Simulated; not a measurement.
# CO2: short molecular dynamics, part 2 of 2

Aim: for CO2, follow short trajectories in a supercell.

DFT LDA, scalar-relativistic, plane waves, PAW.

## Step 7: The last frame on a finer mesh

The input, input.yaml:

```yaml
crystal:
  lattice:
    - [4.2965236792, -4.2965236792, 0.0]
    - [0.0, 4.2965236792, -4.7646339657]
    - [4.2965236792, 4.2965236792, 4.7646339657]
  atoms:
    - { symbol: C, position: [0.0609930465, 0.0585031911, 0.5100464052] }
    - { symbol: C, position: [0.7025577897, 0.4013763688, 0.8054135865] }
    - { symbol: C, position: [0.3330579344, 0.6906734875, 0.183241006] }
    - { symbol: C, position: [0.9845674548, 0.0832144715, 0.0559515472] }
    - { symbol: C, position: [0.7154964353, 0.3654620219, 0.3658036225] }
    - { symbol: C, position: [0.2784617115, 0.7180775407, 0.69687533] }
    - { symbol: O, position: [0.924267649, 0.132808824, 0.543134257] }
    - { symbol: O, position: [0.6110374651, 0.479324448, 0.722924991] }
    - { symbol: O, position: [0.1643117699, 0.6903173137, 0.1298176838] }
    - { symbol: O, position: [0.1643842395, 0.957438704, 0.4622099066] }
    - { symbol: O, position: [0.8149943047, 0.3366194736, 0.8812053243] }
    - { symbol: O, position: [0.5104718019, 0.6695863347, 0.1920001043] }
    - { symbol: O, position: [0.0412965411, 0.1822351211, 0.1845119277] }
    - { symbol: O, position: [0.8363290735, 0.4380909633, 0.49269936] }
    - { symbol: O, position: [0.2528079281, 0.8377715501, 0.8127011189] }
    - { symbol: O, position: [0.3082304601, 0.6589851638, 0.556617398] }
    - { symbol: O, position: [0.9591657328, 0.9745634604, 0.9248081108] }
    - { symbol: O, position: [0.5420950666, 0.2843812607, 0.2631295974] }
basis:
  ecutwfc: 420
kpoints:
  mp_grid: { grid: [4, 4, 4] }
hamiltonian:
  xc: lda
scf:
  occupations: { method: fermi_dirac, width: 0.1293 }
output:
  forces: true
  stress: true
  eigenvalues: true
  populations: true
```

Output:

```text
Warning: RAYON_NUM_THREADS=4 ignored (pool sized by the plan → 4); use --threads N
band count auto-derived: 67, from the close of a first SCF at 66 (N_el = 96.0; filled up to band 48; 66 by the electrons, moments and atoms)
Engine: dft, aarch64-unknown-linux-gnu
Pseudopotentials: kind: paw
Pseudopotential: C, paw, valence charge 4, recommended cutoff 420 eV (normal), C.paw
Pseudopotential: O, paw, valence charge 6, recommended cutoff 420 eV (normal), O.paw
Functional definition: SPW92
  exchange = slater_x
  correlation = pw_c
Crystal: 18 atoms, lattice volume = 263.867 Å³
Basis set: ecut = 420 eV, 5147 PW (Γ)
Bands: 66, of which v1, the nominal top of the filled ones, is band 48 counted from 1 (47 counted from 0)
Symmetry: 1 space group operations
Space group: P1 (ITA 1), of the structure as read, at distance tolerance 6.4e-5 Å
k-points: 36 of 64 (time reversal used)
Non-local potential: C, projectors of the file, l = 0: 2, l = 1: 2, l = 2: 1
Non-local potential: O, projectors of the file, l = 0: 2, l = 1: 2, l = 2: 1
PAW form: soft (Blöchl's): semilocal exchange-correlation on the pseudo side does not see the compensation charge
PAW frozen core: C, regenerated for the run's functional, and the local potential with it (the file was generated under x = pbe(κ = 0.804, μ = 0.2195149727645171), c = pbe(β = 0.06672455060314922))
PAW frozen core: O, regenerated for the run's functional, and the local potential with it (the file was generated under x = pbe(κ = 0.804, μ = 0.2195149727645171), c = pbe(β = 0.06672455060314922))
PAW one-centre angular grid: C, 110 points (default); XC on 64 Gauss nodes
PAW one-centre angular grid: O, 110 points (default); XC on 64 Gauss nodes
Initial density: superposition of atomic densities (neutral atoms: chi_scale 0, normalization atom), corrected by the library's trained network
Initial wavefunctions: pseudopotential atomic-orbital guess
Functional: x = slater, c = lda
SCF iter   1: F=—  HF=-8109.226068 eV  |F-HF|=—  |Δ(HF+E_count)|=         —  Δρ=1.01e-2  dr2=2.15e-1  ethr=1.77e-3  ⟨swp⟩=7.2  Hψ=10776  notcnv=0  defer=2
preconditioner: auto → Resta (q_TF=auto, 2.305 Å⁻¹)  ε∞=3.0  [insulator: Δε(μ)=5.205 eV  Ē_g=15.933 eV  σ=0.129 eV  W_gap=1.00  n_scr=56 (ndim 8)  ℏωp=22.4 eV  f_vac=0.233  D(μ)=0.00/eV (n_scr^D=0)  ε∞_Penn≈3.0]
SCF iter   2: F=—  HF=-8109.173494 eV  |F-HF|=—  |Δ(HF+E_count)|=   5.26e-2  Δρ=3.76e-3  dr2=2.97e-2  ethr=2.24e-4  ⟨swp⟩=2.0  Hψ=4553  notcnv=0  defer=119
SCF iter   3: F=—  HF=-8109.167207 eV  |F-HF|=—  |Δ(HF+E_count)|=   6.29e-3  Δρ=1.89e-3  dr2=8.39e-3  ethr=3.09e-5  ⟨swp⟩=2.9  Hψ=4187  notcnv=0  defer=119
SCF iter   4: F=—  HF=-8109.165609 eV  |F-HF|=—  |Δ(HF+E_count)|=   1.60e-3  Δρ=8.57e-4  dr2=1.68e-3  ethr=8.74e-6  ⟨swp⟩=2.7  Hψ=3601  notcnv=0  defer=119
SCF iter   5: F=—  HF=-8109.165325 eV  |F-HF|=—  |Δ(HF+E_count)|=   2.84e-4  Δρ=2.70e-4  dr2=1.83e-4  ethr=1.75e-6  ⟨swp⟩=2.0  Hψ=3801  notcnv=0  defer=119
SCF iter   6: F=—  HF=-8109.165340 eV  |F-HF|=—  |Δ(HF+E_count)|=   1.56e-5  Δρ=1.07e-4  dr2=3.37e-5  ethr=1.90e-7  ⟨swp⟩=2.0  Hψ=3369  notcnv=0  defer=119
SCF iter   7: F=—  HF=-8109.165474 eV  |F-HF|=—  |Δ(HF+E_count)|=   1.34e-4  Δρ=6.32e-5  dr2=1.04e-5  ethr=3.51e-8  ⟨swp⟩=2.0  Hψ=3921  notcnv=0  defer=168
SCF iter   8: F=—  HF=-8109.165474 eV  |F-HF|=—  |Δ(HF+E_count)|=   1.10e-7  Δρ=1.75e-5  dr2=8.84e-7  ethr=1.08e-8  ⟨swp⟩=2.0  Hψ=3435  notcnv=0  defer=168
SCF iter   9: F=—  HF=-8109.165474 eV  |F-HF|=—  |Δ(HF+E_count)|=   8.41e-8  Δρ=7.05e-6  dr2=1.51e-7  ethr=9.21e-10  ⟨swp⟩=2.0  Hψ=3555  notcnv=0  defer=168
SCF iter  10: F=-8109.165474 eV  HF=-8109.165474 eV  |F-HF|=7.73e-9  |Δ(HF+E_count)|=   4.05e-8  Δρ=2.41e-6  dr2=1.78e-8  ethr=1.04e-10  ⟨swp⟩=11.4  Hψ=10290  notcnv=0
SCF 1, on 66 bands, converged in 10 iterations: F = -8109.165474 eV; the run's SCF on all bands comes behind
The result of the SCF on 66 bands, without a stress, told ahead of the SCF on all bands, whose result is the run's:
SCF converged after 10 iterations
Free energy (F): -8109.165474 eV
Harris-Foulkes:  -8109.165474 eV  (|F-HF|=7.73e-9)
Internal energy: -8109.165474 eV  (E = F + TS)
E sigma→0 (E₀):  -8109.165474 eV
Fermi energy:    0.955694 eV
--- Per-component energies (eV) ---
  E_band       = -912.020155
  E_kinetic    = 2619.011821
  E_local      = -7650.273320  (includes V_loc(G=0)·N_el)
  E_nonlocal   = 789.230145
  E_hartree    = 2631.940467
  E_xc         = -1127.169470
  E_vxc        = -1436.432207  (∫ρ·V_xc dr)
  E_paw        = -2325.192364  (= ΣΔE_a)
  E_vpaw       = -497.466884  (= ΣTr[D̂ρ^β])
  E_aug_tail   = 0.030390  (compensation charges beyond the density's cutoff)
  E_ewald      = -3048.283197
  E_core_change = 1.540053  (= ΣΔE_core)
  E_smearing   = -0.000000  (= −TS)
  E_closure    = -0.000000  (closes the sum)
  Σ components = -8109.165474   (vs F -8109.165474, Δ=0.00e0)
--- Forces (eV/Å), atoms counted from 1 ---
  atom   1  C     -1.73098641     1.60720186     0.01766080
  atom   2  C      0.64411770    -0.15131542    -0.02976560
  atom   3  C      3.40583755    -3.90454556     0.52224004
  atom   4  C     -4.38144748    -5.72050046    -0.62160444
  atom   5  C     -3.95817635     1.32265121     0.33939636
  atom   6  C      0.13461454     2.17232020    -2.66755989
  atom   7  O      0.63272760     0.41325315     0.31536747
  atom   8  O     -2.41091604     2.04419327    -1.44924522
  atom   9  O     -5.63740235     4.66000244    -1.03732739
  atom  10  O      1.29327328    -2.29901487     0.28129481
  atom  11  O      1.80035007    -0.94424054     1.97825223
  atom  12  O      2.37505001    -0.46212793     0.45514450
  atom  13  O      6.07943083     6.93263259     0.97130167
  atom  14  O      1.11082119    -0.66662573    -1.06892857
  atom  15  O     -0.10756005    -2.09376603     1.25624422
  atom  16  O      0.45975312    -0.92024794     1.26261766
  atom  17  O     -1.99260086    -0.90418074    -0.34610094
  atom  18  O      2.28311342    -1.08568510    -0.17897329
  max |Σ_I F_I| component: 1.44e-5 eV/Å
--- Band table (eV; the first three rows and the last of 36) ---
  k-point 0: bands = ["-23.3651", "-23.0547", "-22.9737", "-22.7129", "-22.4324", "-22.3629", "-21.9798", "-21.7873", "-21.6427", "-21.6134", "-21.1591", "-21.0535", "-8.0427", "-7.7383", "-7.5515", "-7.5291", "-7.4231", "-7.3163", "-7.2118", "-7.1035", "-7.0047", "-6.8368", "-6.7789", "-6.6856", "-6.5056", "-6.4695", "-6.3834", "-6.2896", "-6.1796", "-6.0801", "-6.0018", "-5.8611", "-5.7657", "-5.6488", "-5.6082", "-5.3524", "-3.2057", "-2.9505", "-2.8122", "-2.7276", "-2.6742", "-2.5801", "-2.5364", "-2.4166", "-2.3571", "-2.2111", "-2.0412", "-1.9215", "3.4020", "4.5106", "5.1118", "5.4225", "5.6717", "5.7691", "5.9399", "6.0179", "6.2204", "6.4124", "6.4654", "6.7710", "6.9607", "7.6614", "7.9115", "9.0925", "9.2109", "9.7452"]
  k-point 1: bands = ["-23.3637", "-23.0518", "-22.9781", "-22.7132", "-22.4342", "-22.3626", "-21.9791", "-21.7874", "-21.6418", "-21.6130", "-21.1587", "-21.0539", "-8.0415", "-7.7534", "-7.5667", "-7.5544", "-7.4402", "-7.2996", "-7.1877", "-7.1028", "-6.9530", "-6.8231", "-6.7073", "-6.6527", "-6.5498", "-6.4526", "-6.4036", "-6.2965", "-6.2043", "-6.0969", "-6.0338", "-5.8286", "-5.7675", "-5.7033", "-5.6335", "-5.3748", "-3.1097", "-2.9364", "-2.8300", "-2.7203", "-2.6570", "-2.5800", "-2.5258", "-2.4316", "-2.3770", "-2.2115", "-2.0511", "-1.9344", "3.5417", "4.4657", "4.9314", "5.4002", "5.6906", "5.8127", "5.9549", "5.9926", "6.2451", "6.3840", "6.4424", "6.7751", "6.9115", "7.1873", "8.5959", "9.1633", "9.3582", "9.6497"]
  k-point 2: bands = ["-23.3623", "-23.0485", "-22.9830", "-22.7134", "-22.4360", "-22.3624", "-21.9784", "-21.7876", "-21.6409", "-21.6126", "-21.1582", "-21.0543", "-8.0406", "-7.7535", "-7.6197", "-7.5697", "-7.4541", "-7.2505", "-7.1725", "-7.0836", "-6.9003", "-6.8145", "-6.7159", "-6.6231", "-6.5414", "-6.4437", "-6.3988", "-6.2991", "-6.2195", "-6.1302", "-6.0257", "-5.8775", "-5.7850", "-5.7476", "-5.6182", "-5.3999", "-2.9815", "-2.9539", "-2.8133", "-2.7377", "-2.6400", "-2.5831", "-2.4881", "-2.4578", "-2.4404", "-2.1931", "-2.0543", "-1.9540", "3.7465", "4.3600", "4.7466", "5.3943", "5.6918", "5.8377", "5.9623", "5.9900", "6.2980", "6.3462", "6.4014", "6.7713", "6.8594", "7.0312", "8.9535", "9.1726", "9.5313", "9.8054"]
  k-point 35: bands = ["-23.3546", "-23.0542", "-22.9686", "-22.6848", "-22.4964", "-22.3666", "-21.9781", "-21.7851", "-21.6403", "-21.5944", "-21.1591", "-21.0576", "-8.0239", "-7.8461", "-7.6402", "-7.5363", "-7.3999", "-7.2381", "-7.1736", "-6.9858", "-6.9034", "-6.8851", "-6.7654", "-6.6418", "-6.5617", "-6.4176", "-6.3454", "-6.2898", "-6.2212", "-6.0686", "-6.0295", "-5.8494", "-5.8350", "-5.6960", "-5.5872", "-5.4558", "-3.0204", "-2.9062", "-2.8275", "-2.7994", "-2.7037", "-2.6254", "-2.5704", "-2.4403", "-2.3421", "-2.1935", "-2.1269", "-1.9057", "3.9668", "4.6329", "4.9286", "5.2714", "5.6732", "5.7749", "5.8921", "6.1616", "6.2781", "6.3688", "6.6356", "6.7495", "7.0665", "7.3954", "7.5916", "7.9349", "8.9527", "9.1234"]
Bands: 67, of which v1, the nominal top of the filled ones, is band 48 counted from 1 (47 counted from 0)
Initial density: handed on by an earlier stage of this run
iter 1 solved again at ethr=3.40e-7 eV; its pass at ethr=3.10e-3 eV (dr2=3.26e-4 eV) is discarded
SCF iter   1: F=—  HF=-8109.165344 eV  |F-HF|=—  |Δ(HF+E_count)|=         —  Δρ=3.07e-6  dr2=2.25e-8  ethr=3.40e-7  ⟨swp⟩=3.8  Hψ=16827  notcnv=0
eigensolver tolerance schedule: the retry pair's looser diagonalisation over-reported the residual by 14487.77 of it (diagonalisation noise at an unbounded share of the residual, at the tolerance the schedule requests for it); recorded, not acted on — ethr = c·dr2/N_el stays at c = 1.0e-1
preconditioner: auto → Resta (q_TF=auto, 2.305 Å⁻¹)  ε∞=2.9  [insulator: Δε(μ)=5.228 eV  Ē_g=16.173 eV  σ=0.129 eV  W_gap=1.00  n_scr=56 (ndim 8)  ℏωp=22.4 eV  f_vac=0.221  D(μ)=0.00/eV (n_scr^D=0)  ε∞_Penn≈2.9]
Error: SIGTERM received: cancelled by the caller after 1 completed SCF iterations
```

It took 40 s on 4 threads of an Arm CPU, shared host.


## Step 8: Results

The summary covers parts 1 to 2.

| quantity | value |
| --- | --- |
| mean temperature, second half (1500 K run) | 1199 K, spread 167 K |
| mean pressure, second half (1500 K run) | 1.7 GPa |
| mean square move, first to last frame (1500 K run) | C 0.12, O 0.45 Å² |

Over the second half of the 1500 K run the temperature averages 1199 K, with a standard deviation of 167 K. The trajectories are far too short for converged averages.
